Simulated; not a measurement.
# Ionising thallium step by step, Tl to Tl²⁰⁺

How much does each further electron of thallium cost? Each ion is computed in its NIST ground configuration. Each value is a difference of total energies (Δ-SCF).

Program: a radial shooting solver on a logarithmic mesh, Libxc functionals. Level of theory: scalar-relativistic Kohn-Sham, r2SCAN, spin-polarised, spherical densities, finite nucleus; open shells are filled with parallel spins first. These are calculated values, not measurements, unless marked.

## 1. What is computed

```
element             : thallium (Z = 81)
charges             : 0 to 20
first configuration : [Hg] 6p1
last configuration  : [Kr] 4d10 4f13 5s2
```

Outer shells as boxes (Hund's rule):

Tl
```
[Hg] core
6p [↑ ][  ][  ]
```

Tl²⁰⁺
```
[Kr] core
4d [↑↓][↑↓][↑↓][↑↓][↑↓]
4f [↑↓][↑↓][↑↓][↑↓][↑↓][↑↓][↑ ]
5s [↑↓]
```

## 2. Tl, [Hg] 6p1

The run's settings:

```text
Z 81
configuration [Hg] 6p1
relativity scalar-relativistic
functional r2scan,r2scan
spin polarised
nucleus finite rms 5.4759 fm
c 137.035999084
```

## 3. Tl⁺, [Hg]

Changes since step 2:

```diff
@@ -1,3 +1,3 @@
 Z 81
-configuration [Hg] 6p1
+configuration [Hg] 6p0 7s0
 relativity scalar-relativistic
```

## 4. Tl²⁺, [Xe] 4f14 5d10 6s1

Changes since step 3:

```diff
@@ -1,3 +1,3 @@
 Z 81
-configuration [Hg] 6p0 7s0
+configuration [Xe] 4f14 5d10 6s1
 relativity scalar-relativistic
```

## 5. Tl³⁺, [Xe] 4f14 5d10

Changes since step 4:

```diff
@@ -1,3 +1,3 @@
 Z 81
-configuration [Xe] 4f14 5d10 6s1
+configuration [Xe] 4f14 5d10
 relativity scalar-relativistic
```

## 6. Tl⁴⁺, [Xe] 4f14 5d9

Changes since step 5:

```diff
@@ -1,3 +1,3 @@
 Z 81
-configuration [Xe] 4f14 5d10
+configuration [Xe] 4f14 5d9 6s0 6p0
 relativity scalar-relativistic
```

## 7. Tl⁵⁺, [Xe] 4f14 5d8

The run's settings:

```text
Z 81
configuration [Xe] 4f14 5d8 6s0 6p0
relativity scalar-relativistic
functional r2scan,r2scan
spin polarised
nucleus finite rms 5.4759 fm
c 137.035999084
```

## 8. Tl⁶⁺, [Xe] 4f14 5d7

The run's settings:

```text
Z 81
configuration [Xe] 4f14 5d7
relativity scalar-relativistic
functional r2scan,r2scan
spin polarised
nucleus finite rms 5.4759 fm
c 137.035999084
```

## 9. Tl⁷⁺, [Xe] 4f14 5d6

Changes since step 8:

```diff
@@ -1,3 +1,3 @@
 Z 81
-configuration [Xe] 4f14 5d7
+configuration [Xe] 4f14 5d6
 relativity scalar-relativistic
```

## 10. Tl⁸⁺, [Xe] 4f14 5d5

Changes since step 9:

```diff
@@ -1,3 +1,3 @@
 Z 81
-configuration [Xe] 4f14 5d6
+configuration [Xe] 4f14 5d5
 relativity scalar-relativistic
```

## 11. Tl⁹⁺, [Xe] 4f14 5d4

Changes since step 10:

```diff
@@ -1,3 +1,3 @@
 Z 81
-configuration [Xe] 4f14 5d5
+configuration [Xe] 4f14 5d4 6s0 6p0
 relativity scalar-relativistic
```

## 12. Tl¹⁰⁺, [Xe] 4f14 5d3

The run's settings:

```text
Z 81
configuration [Xe] 4f14 5d3
relativity scalar-relativistic
functional r2scan,r2scan
spin polarised
nucleus finite rms 5.4759 fm
c 137.035999084
```

## 13. Tl¹¹⁺, [Xe] 4f14 5d2

Changes since step 12:

```diff
@@ -1,3 +1,3 @@
 Z 81
-configuration [Xe] 4f14 5d3
+configuration [Xe] 4f14 5d2
 relativity scalar-relativistic
```

## 14. Tl¹²⁺, [Xe] 4f14 5d1

Changes since step 13:

```diff
@@ -1,3 +1,3 @@
 Z 81
-configuration [Xe] 4f14 5d2
+configuration [Xe] 4f14 5d1
 relativity scalar-relativistic
```

## 15. Tl¹³⁺, [Xe] 4f14

Changes since step 14:

```diff
@@ -1,3 +1,3 @@
 Z 81
-configuration [Xe] 4f14 5d1
+configuration [Xe] 4f14
 relativity scalar-relativistic
```

## 16. Tl¹⁴⁺, [Kr] 4d10 4f14 5s2 5p5

Changes since step 15:

```diff
@@ -1,3 +1,3 @@
 Z 81
-configuration [Xe] 4f14
+configuration [Kr] 4d10 4f14 5s2 5p5
 relativity scalar-relativistic
```

## 17. Tl¹⁵⁺, [Kr] 4d10 4f14 5s2 5p4

The run's settings:

```text
Z 81
configuration [Kr] 4d10 4f14 5s2 5p4
relativity scalar-relativistic
functional r2scan,r2scan
spin polarised
nucleus finite rms 5.4759 fm
c 137.035999084
```

## 18. Tl¹⁶⁺, [Kr] 4d10 4f14 5s2 5p3

The run's settings:

```text
Z 81
configuration [Kr] 4d10 4f14 5s2 5p3
relativity scalar-relativistic
functional r2scan,r2scan
spin polarised
nucleus finite rms 5.4759 fm
c 137.035999084
```

## 19. Tl¹⁷⁺, [Kr] 4d10 4f14 5s2 5p2

The run's settings:

```text
Z 81
configuration [Kr] 4d10 4f14 5s2 5p2 6s0 5d0
relativity scalar-relativistic
functional r2scan,r2scan
spin polarised
nucleus finite rms 5.4759 fm
c 137.035999084
```

## 20. Tl¹⁸⁺, [Kr] 4d10 4f14 5s2 5p1

The run's settings:

```text
Z 81
configuration [Kr] 4d10 4f14 5s2 5p1
relativity scalar-relativistic
functional r2scan,r2scan
spin polarised
nucleus finite rms 5.4759 fm
c 137.035999084
```

## 21. Tl¹⁹⁺, [Kr] 4d10 4f14 5s2

The run's settings:

```text
Z 81
configuration [Kr] 4d10 4f14 5s2 5p0 6s0
relativity scalar-relativistic
functional r2scan,r2scan
spin polarised
nucleus finite rms 5.4759 fm
c 137.035999084
```

## 22. Tl²⁰⁺, [Kr] 4d10 4f13 5s2

The run's settings:

```text
Z 81
configuration [Kr] 4d10 4f13 5s2
relativity scalar-relativistic
functional r2scan,r2scan
spin polarised
nucleus finite rms 5.4759 fm
c 137.035999084
```

Q: Predict the outcome of this session. Wanted: for each run, species; configuration; Δ-SCF; −ε(HOMO); NIST; error.

As calculated:

| species | configuration | Δ-SCF (eV) | −ε(HOMO) (eV) | NIST (eV) | error (%) |
| --- | --- | --- | --- | --- | --- |
| Tl | [Hg] 6p1 | 5.206 | 2.672 | 6.108 (exp.) | -14.8 |
| Tl⁺ | [Hg] | 20.383 | 16.537 | 20.428 (exp.) | -0.2 |
| Tl²⁺ | [Xe] 4f14 5d10 6s1 | 30.202 | 26.092 | 29.852 (exp.) | +1.2 |
| Tl³⁺ | [Xe] 4f14 5d10 | 51.925 | 44.696 | 51.14 (exp.) | +1.5 |
| Tl⁴⁺ | [Xe] 4f14 5d9 | 66.947 | 59.327 | 62.6 (exp.) | +6.9 |
| Tl⁵⁺ | [Xe] 4f14 5d8 | 82.679 | 74.732 | 80 (theory) | +3.3 |
| Tl⁶⁺ | [Xe] 4f14 5d7 | 98.983 | 90.784 | 98 (theory) | +1.1 |
| Tl⁷⁺ | [Xe] 4f14 5d6 | 115.62 | 107.32 | 116 (theory) | -0.3 |
| Tl⁸⁺ | [Xe] 4f14 5d5 | 140.14 | 131.05 | 135 (theory) | +3.8 |
| Tl⁹⁺ | [Xe] 4f14 5d4 | 158.75 | 149.43 | 158 (theory) | +0.5 |
| Tl¹⁰⁺ | [Xe] 4f14 5d3 | 177.82 | 168.29 | 177 (theory) | +0.5 |
| Tl¹¹⁺ | [Xe] 4f14 5d2 | 197.26 | 187.57 | 198 (theory) | -0.4 |
| Tl¹²⁺ | [Xe] 4f14 5d1 | 216.89 | 207.16 | 218 (semi-emp.) | -0.6 |
| Tl¹³⁺ | [Xe] 4f14 | 314.30 | 303.08 | 307 (semi-emp.) | +2.4 |
| Tl¹⁴⁺ | [Kr] 4d10 4f14 5s2 5p5 | 337.03 | 325.91 | 340 (theory) | -0.9 |
| Tl¹⁵⁺ | [Kr] 4d10 4f14 5s2 5p4 | 359.55 | 348.53 | 366 (theory) | -1.8 |
| Tl¹⁶⁺ | [Kr] 4d10 4f14 5s2 5p3 | 391.36 | 379.57 | 392 (theory) | -0.2 |
| Tl¹⁷⁺ | [Kr] 4d10 4f14 5s2 5p2 | 415.23 | 403.59 | 439 (theory) | -5.4 |
| Tl¹⁸⁺ | [Kr] 4d10 4f14 5s2 5p1 | 438.76 | 427.30 | 467 (theory) | -6.0 |
| Tl¹⁹⁺ | [Kr] 4d10 4f14 5s2 | 557.94 | 518.59 | 520 (theory) | +7.3 |

Reference values: NIST Atomic Spectra Database (exp. measured, semi-emp. semi-empirical, theory a theoretical value adopted there). Per unit of the charge left behind, the cost jumps most at Tl⁺ ([Hg]): from 5.206 to 20.383 eV. There the highest level belongs to another shell. Against the measured or semi-empirical entries the Δ-SCF values err by -0.5 % on average (signed), at worst -14.8 % (Tl). Minus the highest eigenvalue gives 51 to 97 % of the Δ-SCF value along the ladder. Open shells are spherical and high-spin; term and fine-structure splittings are not resolved. Spin-orbit splitting is averaged out at the scalar-relativistic level.

**Sources of the measured values.**

NIST Atomic Spectra Database reports: ionisation energy of Tl 6.10829 eV; ionisation energy of Tl⁺ 20.4283 eV; ionisation energy of Tl²⁺ 29.852 eV; ionisation energy of Tl³⁺ 51.14 ± 0.04 eV; ionisation energy of Tl⁴⁺ 62.6 ± 0.4 eV.

Timing: 21 timed runs behind this took 0.22 to 0.27 s of wall time each (median 0.24 s), on one thread (processor not recorded).
